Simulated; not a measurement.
**C2H5ClOSn: a spread of methods and bases**

Aim: run C2H5ClOSn under a spread of inputs, and see what each costs and gives.

Method: the settings change from run to run; program: unnamed code, Gaussian basis.

### 1 The geometry

The geometry comes from an earlier relaxation with PBE0-D4 in a triple-zeta def2 set; it is a stationary point, not always the lowest conformer. Sn takes a core potential in def2 sets; no spin-orbit term is included.

10 atoms, charge 0, spin multiplicity 1.

Atoms are counted from 1 here; the program's logs count them from 0.

Bond lengths: C1–Sn2 2.189 Å, C1–H6 1.092 Å, C1–H7 1.090 Å, C1–H8 1.094 Å, Sn2–H9 1.778 Å, O3–C4 1.191 Å, C4–Cl5 1.724 Å, C4–H10 1.097 Å. Angles: Sn2–C1–H6 110.3°, Sn2–C1–H7 111.8°, Sn2–C1–H8 108.5°, H6–C1–H7 109.7°, H6–C1–H8 107.8°, H7–C1–H8 108.6°, C1–Sn2–H9 93.4°, O3–C4–Cl5 122.8°, O3–C4–H10 124.8°, Cl5–C4–H10 112.4°.

### 2 rPW86-PBE/def2-TZVP

Options: charge +1, multiplicity 2, atoms shaken by 0.08 Å, D3(BJ) dispersion, the search for lower states set to off.

in.yaml reads:

```yaml
crystal:
  periodic: [false, false, false]
  atoms:
    - {symbol: C, position_ang: [-1.288359, -1.134093, 1.166010]}
    - {symbol: Sn, position_ang: [0.552528, -0.159726, 1.344461]}
    - {symbol: O, position_ang: [0.442480, 0.670780, -1.252627]}
    - {symbol: C, position_ang: [1.012187, 1.574148, -1.458875]}
    - {symbol: Cl, position_ang: [1.043708, 2.011765, -3.065009]}
    - {symbol: H, position_ang: [-1.566537, -1.540644, -0.061140]}
    - {symbol: H, position_ang: [-2.207894, -0.439235, 1.365994]}
    - {symbol: H, position_ang: [-1.321907, -1.887373, 1.670079]}
    - {symbol: H, position_ang: [1.529679, -1.565626, 0.543933]}
    - {symbol: H, position_ang: [1.763701, 2.148156, -0.767914]}
basis:
  gaussian: {orbitals: def2-TZVP}
total_charge: 1
magnetization: {spin_polarized: true, initial_magnetization: 1}
hamiltonian: {xc: {name: rPW86-PBE}, dispersion: d3bj}
scf: {lower_state_search: off}
output: {forces: true}
```

Started as:

```console
$ dft run in.yaml --threads 4 --pin off --events-out ev --progress --plain --max-ram 10444MiB
```

What it wrote:

```text
Functional definition: rPW86-PBE
  name "rPW86-PBE"
  cite "Murray, Lee & Langreth, J. Chem. Theory Comput. 5, 2754 (2009) doi:10.1021/ct900365q"
  cite "Perdew, Burke & Ernzerhof, Phys. Rev. Lett. 77, 3865 (1996) doi:10.1103/PhysRevLett.77.3865"
  parent pbe
  exchange = rpw86_x
  correlation = pbe_c
these checks for a lower state are left out or cut short: stability, starts, cluster_reference, orbital_swaps, neighbouring_geometries, increment
1375 factors; their error is unknown
mean field evaluation 1: about -22520.5302 eV, gradient 1.0e2 eV
mean field evaluation 2: about -22092.2231 eV, gradient 2.1e2 eV
mean field evaluation 4: about -22560.6616 eV, gradient 4.8e1 eV
mean field evaluation 8: about -22572.3596 eV, gradient 1.3e0 eV
mean field evaluation 16: about -22572.3446 eV, gradient 2.3e-2 eV
mean field -22572.34460314 eV, -829.5183640808 hartree, gradient 1.8e-6 eV, S^2 0.753570; 0 other end points of the search recorded, 0 dependent functions left out
the calculation of the forces begins
reference -22572.34473264 eV, -829.5183688399 hartree; 32, 31 occupied and 178, 179 virtual orbitals, 1375 factors
Total energy: -22572.57420047 eV, -829.5268016271 hartree
Atom 0 at    -1.288359    -1.134093     1.166010 Å, force    -3.995130     8.739069    -8.876053 eV/Å
Atom 1 at     0.552528    -0.159726     1.344461 Å, force     1.061353    -1.014547    -1.610521 eV/Å
Atom 2 at     0.442480     0.670780    -1.252627 Å, force    -8.226050   -12.880258     5.885438 eV/Å
Atom 3 at     1.012187     1.574148    -1.458875 Å, force     9.035959    11.517608    -1.959292 eV/Å
Atom 4 at     1.043708     2.011765    -3.065009 Å, force     0.555076     1.887198    -2.549691 eV/Å
Atom 5 at    -1.566537    -1.540644    -0.061140 Å, force     1.400588     1.338677     3.120417 eV/Å
Atom 6 at    -2.207894    -0.439235     1.365994 Å, force     1.539118    -1.248109    -0.057382 eV/Å
Atom 7 at    -1.321907    -1.887373     1.670079 Å, force    -0.270133    -8.800473     6.321869 eV/Å
Atom 8 at     1.529679    -1.565626     0.543933 Å, force     0.130529     0.866991     0.560428 eV/Å
Atom 9 at     1.763701     2.148156    -0.767914 Å, force    -1.231309    -0.406156    -0.835213 eV/Å
Dipole moment:    -0.066544    -0.031364     0.624304 e Å
Checks for a lower state left out: stability, starts, cluster_reference, orbital_swaps, neighbouring_geometries, increment
```

It took 7 s on 4 threads of Arm Neoverse V1, shared host; peak memory 0.3 GiB.

Largest force 16.377 eV/Å, ⟨S²⟩ 0.754.

### 3 r2SCAN50/def2-SVP

Options: charge -1, multiplicity 2, finite nuclei, D4 dispersion, relativity set to none.

in.yaml reads:

```yaml
crystal:
  periodic: [false, false, false]
  atoms:
    - {symbol: C, position_ang: [-1.346890, -1.097797, 1.116275]}
    - {symbol: Sn, position_ang: [0.603653, -0.130949, 1.343346]}
    - {symbol: O, position_ang: [0.429668, 0.654192, -1.059503]}
    - {symbol: C, position_ang: [1.091024, 1.573660, -1.426515]}
    - {symbol: Cl, position_ang: [1.081541, 2.139821, -3.054848]}
    - {symbol: H, position_ang: [-1.481852, -1.443132, 0.089606]}
    - {symbol: H, position_ang: [-2.164031, -0.429229, 1.388966]}
    - {symbol: H, position_ang: [-1.379192, -1.974341, 1.770594]}
    - {symbol: H, position_ang: [1.482720, -1.497229, 0.621203]}
    - {symbol: H, position_ang: [1.766460, 2.154005, -0.786224]}
basis:
  gaussian: {orbitals: def2-SVP, nuclear_model: gaussian}
total_charge: -1
magnetization: {spin_polarized: true, initial_magnetization: 1}
hamiltonian: {xc: {name: r2SCAN50}, dispersion: d4, pseudopotentials: {relativity: none}}
output: {forces: true}
```

Same command.

What it wrote:

```text
Functional definition: r2SCAN50
  name "r2SCAN50"
  cite "Bursch, Neugebauer, Ehlert & Grimme, J. Chem. Phys. 156, 134105 (2022) doi:10.1063/5.0086040"
  cite "Furness, Kaplan, Ning, Perdew & Sun, J. Phys. Chem. Lett. 11, 8208 (2020) doi:10.1021/acs.jpclett.0c02405"
  cite "Furness, Kaplan, Ning, Perdew & Sun, J. Phys. Chem. Lett. 11, 9248 (2020) doi:10.1021/acs.jpclett.0c03077"
  parent r2scan
  parameter a = 0.5
  parameter k0 = 0.174
  parameter k1 = 0.065
  parameter a1 = 4.9479
  exchange = (1 - a)*r2scan_x(k0 = k0, k1 = k1, a1 = a1) + a*exact_x
  correlation = r2scan_c
1181 factors; integrals over basis functions are off by at most 1.3e-3 eV
mean field evaluation 1: about -22540.3611 eV, gradient 2.6e1 eV
mean field evaluation 2: about -22537.1588 eV, gradient 3.8e1 eV
mean field evaluation 4: about -22544.3238 eV, gradient 2.5e0 eV
mean field evaluation 8: about -22544.5645 eV, gradient 2.0e0 eV
mean field evaluation 16: about -22544.9100 eV, gradient 1.2e-1 eV
mean field -22544.91017717 eV, -828.5101675220 hartree, gradient 2.6e-5 eV, S^2 0.758708; 2 other end points of the search recorded, 0 dependent functions left out
the calculation of the forces begins
reference -22544.91018430 eV, -828.5101677841 hartree; 33, 32 occupied and 78, 79 virtual orbitals, 1181 factors
Total energy: -22544.99673601 eV, -828.5133485008 hartree
Atom 0 at    -1.346890    -1.097797     1.116275 Å, force    -0.059191    -0.184098    -0.009601 eV/Å
Atom 1 at     0.603653    -0.130949     1.343346 Å, force     0.105025     0.484547    -1.669633 eV/Å
Atom 2 at     0.429668     0.654192    -1.059503 Å, force    -4.282243    -6.158234     3.298795 eV/Å
Atom 3 at     1.091024     1.573660    -1.426515 Å, force     4.462771     5.291230     0.118459 eV/Å
Atom 4 at     1.081541     2.139821    -3.054848 Å, force    -0.106868     0.458408    -1.653886 eV/Å
Atom 5 at    -1.481852    -1.443132     0.089606 Å, force     0.026866     0.100598    -0.013023 eV/Å
Atom 6 at    -2.164031    -0.429229     1.388966 Å, force    -0.044843     0.012040    -0.007537 eV/Å
Atom 7 at    -1.379192    -1.974341     1.770594 Å, force    -0.054777    -0.029050     0.062295 eV/Å
Atom 8 at     1.482720    -1.497229     0.621203 Å, force    -0.016065    -0.067650     0.213917 eV/Å
Atom 9 at     1.766460     2.154005    -0.786224 Å, force    -0.030676     0.092209    -0.339785 eV/Å
Dipole moment:    -0.133483    -0.294265     0.926532 e Å
```

It took 8 s on 4 threads of Arm Neoverse V1, shared host; peak memory 0.43 GiB.

Largest force 8.194 eV/Å, ⟨S²⟩ 0.759.

### 4 LC-wPBE/STO-3G

This run has atoms shaken by 0.08 Å, high accuracy.

in.yaml reads:

```yaml
crystal:
  periodic: [false, false, false]
  atoms:
    - {symbol: C, position_ang: [-1.387705, -1.054804, 1.124048]}
    - {symbol: Sn, position_ang: [0.640828, -0.238468, 1.370366]}
    - {symbol: O, position_ang: [0.461813, 0.680422, -1.078345]}
    - {symbol: C, position_ang: [1.086524, 1.597506, -1.567597]}
    - {symbol: Cl, position_ang: [1.045153, 2.156640, -3.013924]}
    - {symbol: H, position_ang: [-1.573848, -1.356948, 0.203438]}
    - {symbol: H, position_ang: [-2.140640, -0.351041, 1.357198]}
    - {symbol: H, position_ang: [-1.369605, -2.022213, 1.726607]}
    - {symbol: H, position_ang: [1.375691, -1.497103, 0.643887]}
    - {symbol: H, position_ang: [1.692062, 2.219403, -0.610805]}
basis:
  gaussian: {orbitals: STO-3G}
hamiltonian: {xc: {name: LC-wPBE}}
accuracy: high
output: {forces: true}
```

Launched as before.

What it wrote:

```text
Functional definition: LC-wPBE
  name "LC-wPBE"
  cite "Vydrov & Scuseria, J. Chem. Phys. 125, 234109 (2006) doi:10.1063/1.2409292"
  cite "Heyd & Scuseria, J. Chem. Phys. 120, 7274 (2004) doi:10.1063/1.1668634"
  cite "Ernzerhof & Perdew, J. Chem. Phys. 109, 3313 (1998) doi:10.1063/1.476928"
  cite "Perdew, Burke & Ernzerhof, Phys. Rev. Lett. 77, 3865 (1996) doi:10.1103/PhysRevLett.77.3865"
  parent pbe
  parameter omega = 0.4/bohr
  exchange = pbe_x_sr(omega) + exact_x_lr(omega)
  correlation = pbe_c
1091 factors; integrals over basis functions are off by at most 3.3e-8 eV
369 factors; integrals over basis functions are off by at most 1.4e-9 eV
mean field evaluation 1: about -178828.3383 eV, gradient 3.7e1 eV
mean field evaluation 2: about -178828.0673 eV, gradient 4.5e1 eV
mean field evaluation 4: about -178832.6876 eV, gradient 1.3e0 eV
mean field evaluation 8: about -178832.5908 eV, gradient 2.6e-2 eV
mean field evaluation 16: about -178832.5908 eV, gradient 7.9e-6 eV
mean field -178832.59077091 eV, -6571.9764937473 hartree, gradient 4.4e-8 eV, S^2 0.000000; 0 other end points of the search recorded, 0 dependent functions left out
the calculation of the forces begins
reference -178832.59077091 eV, -6571.9764937473 hartree; 46, 46 occupied and 10, 10 virtual orbitals, 1091 factors
Total energy: -178832.59077091 eV, -6571.9764937473 hartree
Atom 0 at    -1.387705    -1.054804     1.124048 Å, force     4.126594    -0.359172     5.124537 eV/Å
Atom 1 at     0.640828    -0.238468     1.370366 Å, force    -1.333462     0.269791    -1.049231 eV/Å
Atom 2 at     0.461813     0.680422    -1.078345 Å, force    -2.252037    -3.973911     0.995291 eV/Å
Atom 3 at     1.086524     1.597506    -1.567597 Å, force     3.469031     0.685721    14.532745 eV/Å
Atom 4 at     1.045153     2.156640    -3.013924 Å, force    -0.057679     4.005614   -10.546690 eV/Å
Atom 5 at    -1.573848    -1.356948     0.203438 Å, force    -0.793922    -1.692309    -5.689945 eV/Å
Atom 6 at    -2.140640    -0.351041     1.357198 Å, force    -1.205888     0.541089     1.152246 eV/Å
Atom 7 at    -1.369605    -2.022213     1.726607 Å, force    -0.759047     1.863968    -0.387452 eV/Å
Atom 8 at     1.375691    -1.497103     0.643887 Å, force    -0.072960    -0.179506    -0.102932 eV/Å
Atom 9 at     1.692062     2.219403    -0.610805 Å, force    -1.120629    -1.161285    -4.028569 eV/Å
Dipole moment:     0.213287     0.284947    -0.361555 e Å
```

Wall time 2.8 s (4 threads of Arm Neoverse V1, shared host).

Largest force 14.957 eV/Å, dipole 2.44 D.

### 5 wB97M-V/def2-mTZVPP

Options: charge -1, multiplicity 2, relativity set to none.

in.yaml reads:

```yaml
crystal:
  periodic: [false, false, false]
  atoms:
    - {symbol: C, position_ang: [-1.346890, -1.097797, 1.116275]}
    - {symbol: Sn, position_ang: [0.603653, -0.130949, 1.343346]}
    - {symbol: O, position_ang: [0.429668, 0.654192, -1.059503]}
    - {symbol: C, position_ang: [1.091024, 1.573660, -1.426515]}
    - {symbol: Cl, position_ang: [1.081541, 2.139821, -3.054848]}
    - {symbol: H, position_ang: [-1.481852, -1.443132, 0.089606]}
    - {symbol: H, position_ang: [-2.164031, -0.429229, 1.388966]}
    - {symbol: H, position_ang: [-1.379192, -1.974341, 1.770594]}
    - {symbol: H, position_ang: [1.482720, -1.497229, 0.621203]}
    - {symbol: H, position_ang: [1.766460, 2.154005, -0.786224]}
basis:
  gaussian: {orbitals: def2-mTZVPP}
total_charge: -1
magnetization: {spin_polarized: true, initial_magnetization: 1}
hamiltonian: {xc: {name: wB97M-V}, pseudopotentials: {relativity: none}}
```

The command is unchanged.

What it wrote:

```text
Functional definition: wB97M-V
  name "wB97M-V"
  cite "Mardirossian & Head-Gordon, J. Chem. Phys. 144, 214110 (2016) doi:10.1063/1.4952647"
  cite "Becke, J. Chem. Phys. 107, 8554 (1997) doi:10.1063/1.475007"
  cite "Vydrov & Van Voorhis, J. Chem. Phys. 133, 244103 (2010) doi:10.1063/1.3521275"
  # Of w^i u^j: cxij and so on, Table III.
  parameter omega = 0.3/bohr
  parameter cx = 0.15
  parameter cx01 = 1.007
  parameter cx10 = 0.259
  parameter css00 = 0.443
  parameter css04 = -1.437
  parameter css10 = -4.535
  parameter css20 = -3.390
  parameter css43 = 4.278
  parameter cos00 = 1.000
  parameter cos10 = 1.358
  parameter cos20 = 2.924
  parameter cos21 = -8.812
  parameter cos60 = -1.390
  parameter cos61 = 9.142
  parameter b = 6.0
  parameter c = 0.01
  gx(w, u) = 1 - cx + cx01*u + cx10*w
  gss(w, u) = css00 + css04*u^4 + css10*w + css20*w^2 + css43*w^4*u^3
  gos(w, u) = cos00 + cos10*w + (cos20 + cos21*u)*w^2 + (cos60 + cos61*u)*w^6
  exchange = spin_sum(e_x_unif_sr(omega)*gx(b97_w, b97_u_x)) + cx*exact_x_sr(omega) + exact_x_lr(omega)
  correlation = spin_sum(e_c_pw_mod_same_spin*gss(b97_w, b97_u_same))
      + integral(e_c_pw_mod_opposite_spin*gos(b97_w_opposite, b97_u_opposite)) + vv10(b, c)
1481 factors; integrals over basis functions are off by at most 1.1e-3 eV
352 factors; integrals over basis functions are off by at most 1.2e-5 eV
mean field evaluation 1: about -22549.0039 eV, gradient 3.0e1 eV
mean field evaluation 2: about -22548.3462 eV, gradient 3.8e1 eV
mean field evaluation 4: about -22553.4807 eV, gradient 2.0e0 eV
mean field evaluation 8: about -22553.5093 eV, gradient 2.2e-1 eV
mean field evaluation 16: about -22553.9334 eV, gradient 2.3e0 eV
mean field -22553.97200527 eV, -828.8431835623 hartree, gradient 2.2e-5 eV, S^2 0.753168; 2 other end points of the search recorded, 0 dependent functions left out
reference -22553.97206410 eV, -828.8431857243 hartree; 33, 32 occupied and 117, 118 virtual orbitals, 1481 factors
Total energy: -22553.97206410 eV, -828.8431857243 hartree
```

It took 21 s on 4 threads of Arm Neoverse V1, shared host; peak memory 0.87 GiB.

⟨S²⟩ 0.753.

### 6 r2SCAN/x2c-TZVPPall

This run has D4 dispersion, relativity set to none.

Edit in.yaml of step 5 so:

```diff
@@ -14,5 +14,4 @@
 basis:
-  gaussian: {orbitals: def2-mTZVPP}
-total_charge: -1
-magnetization: {spin_polarized: true, initial_magnetization: 1}
-hamiltonian: {xc: {name: wB97M-V}, pseudopotentials: {relativity: none}}
+  gaussian: {orbitals: x2c-TZVPPall}
+hamiltonian: {xc: {name: r2SCAN}, dispersion: d4, pseudopotentials: {relativity: none}}
+output: {forces: true}
```

The command is unchanged.

What it wrote:

```text
Functional definition: r2SCAN
  name "r2SCAN"
  cite "Furness, Kaplan, Ning, Perdew & Sun, J. Phys. Chem. Lett. 11, 8208 (2020) doi:10.1021/acs.jpclett.0c02405"
  cite "Furness, Kaplan, Ning, Perdew & Sun, J. Phys. Chem. Lett. 11, 9248 (2020) doi:10.1021/acs.jpclett.0c03077"
  parent r2scan
  parameter k0 = 0.174
  parameter k1 = 0.065
  parameter a1 = 4.9479
  exchange = r2scan_x(k0 = k0, k1 = k1, a1 = a1)
  correlation = r2scan_c
1671 factors; their error is unknown
mean field evaluation 1: about -177466.5134 eV, gradient 7.7e1 eV
mean field evaluation 2: about -177420.2810 eV, gradient 1.5e2 eV
mean field evaluation 4: about -177478.8862 eV, gradient 1.8e1 eV
mean field evaluation 8: about -177479.5455 eV, gradient 1.8e-1 eV
mean field evaluation 16: about -177479.5178 eV, gradient 7.7e-4 eV
mean field -177479.51776944 eV, -6522.2519780890 hartree, gradient 3.6e-5 eV, S^2 0.000000; 1 other end points of the search recorded, 0 dependent functions left out
the calculation of the forces begins
reference -177479.51778178 eV, -6522.2519785425 hartree; 46, 46 occupied and 219, 219 virtual orbitals, 1671 factors
WARN: the results are in doubt because the basis set is contracted for relativity, which is off
Total energy: -177479.57425426 eV, -6522.2540538679 hartree
Atom 0 at    -1.346890    -1.097797     1.116275 Å, force     6.390870     3.455344     0.605662 eV/Å
Atom 1 at     0.603653    -0.130949     1.343346 Å, force    -3.772155    -8.558486    -3.707344 eV/Å
Atom 2 at     0.429668     0.654192    -1.059503 Å, force    -0.055185    -0.978446     0.337686 eV/Å
Atom 3 at     1.091024     1.573660    -1.426515 Å, force    -0.052765    -0.124060     0.640049 eV/Å
Atom 4 at     1.081541     2.139821    -3.054848 Å, force     0.032889     0.079616    -0.129041 eV/Å
Atom 5 at    -1.481852    -1.443132     0.089606 Å, force     0.250056     0.185903     0.037335 eV/Å
Atom 6 at    -2.164031    -0.429229     1.388966 Å, force     0.297346     0.110391    -0.063485 eV/Å
Atom 7 at    -1.379192    -1.974341     1.770594 Å, force     0.353070     0.182554     0.020631 eV/Å
Atom 8 at     1.482720    -1.497229     0.621203 Å, force    -3.421521     5.644403     2.257368 eV/Å
Atom 9 at     1.766460     2.154005    -0.786224 Å, force    -0.022605     0.002782     0.001140 eV/Å
Dipole moment:     0.133761     0.453329    -0.408206 e Å
In doubt: the basis set is contracted for relativity, which is off
```

It took 7.5 s on 4 threads of Arm Neoverse V1, shared host; peak memory 0.43 GiB.

Largest force 10.061 eV/Å, dipole 3.00 D. The log holds a warning on this run.

### 7 wB97X-V/STO-3G

This run has charge +1, multiplicity 2.

Edit in.yaml of step 6 so:

```diff
@@ -14,4 +14,6 @@
 basis:
-  gaussian: {orbitals: x2c-TZVPPall}
-hamiltonian: {xc: {name: r2SCAN}, dispersion: d4, pseudopotentials: {relativity: none}}
+  gaussian: {orbitals: STO-3G}
+total_charge: 1
+magnetization: {spin_polarized: true, initial_magnetization: 1}
+hamiltonian: {xc: {name: wB97X-V}}
 output: {forces: true}
```

Same command.

What it wrote:

```text
Functional definition: wB97X-V
  name "wB97X-V"
  cite "Mardirossian & Head-Gordon, Phys. Chem. Chem. Phys. 16, 9904 (2014) doi:10.1039/C3CP54374A"
  cite "Becke, J. Chem. Phys. 107, 8554 (1997) doi:10.1063/1.475007"
  cite "Vydrov & Van Voorhis, J. Chem. Phys. 133, 244103 (2010) doi:10.1063/1.3521275"
  parameter omega = 0.3/bohr
  parameter cx = 0.167
  parameter cx1 = 0.603
  parameter cx2 = 1.194
  parameter css0 = 0.556
  parameter css1 = -0.257
  parameter cos0 = 1.219
  parameter cos1 = -1.850
  parameter b = 6.0
  parameter c = 0.01
  exchange = spin_sum(e_x_unif_sr(omega)*poly(b97_u_x, 1 - cx, cx1, cx2)) + cx*exact_x_sr(omega) + exact_x_lr(omega)
  correlation = spin_sum(e_c_pw_same_spin*poly(b97_u_same, css0, css1))
      + integral(e_c_pw_opposite_spin*poly(b97_u_opposite, cos0, cos1)) + vv10(b, c)
741 factors; integrals over basis functions are off by at most 3.0e-5 eV
195 factors; integrals over basis functions are off by at most 1.2e-6 eV
mean field evaluation 1: about -178837.6506 eV, gradient 2.7e1 eV
mean field evaluation 2: about -178837.4611 eV, gradient 3.4e1 eV
mean field evaluation 4: about -178842.7111 eV, gradient 1.2e0 eV
mean field evaluation 8: about -178842.6418 eV, gradient 5.1e-2 eV
mean field evaluation 16: about -178842.6419 eV, gradient 9.2e-5 eV
mean field -178842.64189490 eV, -6572.3458657409 hartree, gradient 3.4e-5 eV, S^2 0.751164; 0 other end points of the search recorded, 0 dependent functions left out
the calculation of the forces begins
reference -178842.64189381 eV, -6572.3458657009 hartree; 46, 45 occupied and 10, 11 virtual orbitals, 741 factors
Total energy: -178842.64189381 eV, -6572.3458657009 hartree
Atom 0 at    -1.346890    -1.097797     1.116275 Å, force     0.899278     1.252037     0.908190 eV/Å
Atom 1 at     0.603653    -0.130949     1.343346 Å, force    -0.985064    -2.720879    -3.401025 eV/Å
Atom 2 at     0.429668     0.654192    -1.059503 Å, force    -3.671305    -5.771659     4.094796 eV/Å
Atom 3 at     1.091024     1.573660    -1.426515 Å, force     3.243263     4.245174    -1.049047 eV/Å
Atom 4 at     1.081541     2.139821    -3.054848 Å, force    -0.000143     0.642947    -1.814387 eV/Å
Atom 5 at    -1.481852    -1.443132     0.089606 Å, force     0.226929     0.114357    -0.338247 eV/Å
Atom 6 at    -2.164031    -0.429229     1.388966 Å, force    -0.327192    -0.047402    -0.020537 eV/Å
Atom 7 at    -1.379192    -1.974341     1.770594 Å, force     0.054682    -0.079506     0.165812 eV/Å
Atom 8 at     1.482720    -1.497229     0.621203 Å, force    -0.138178     1.692606     1.022154 eV/Å
Atom 9 at     1.766460     2.154005    -0.786224 Å, force     0.697731     0.672326     0.432292 eV/Å
Dipole moment:     0.241846     0.091640     0.838288 e Å
```

Run time: 5.5 s. Hardware: 4 threads of Arm Neoverse V1, shared host; peak memory 0.39 GiB.

Largest force 7.972 eV/Å, ⟨S²⟩ 0.751.

(Part 1 of 2 ends here.)
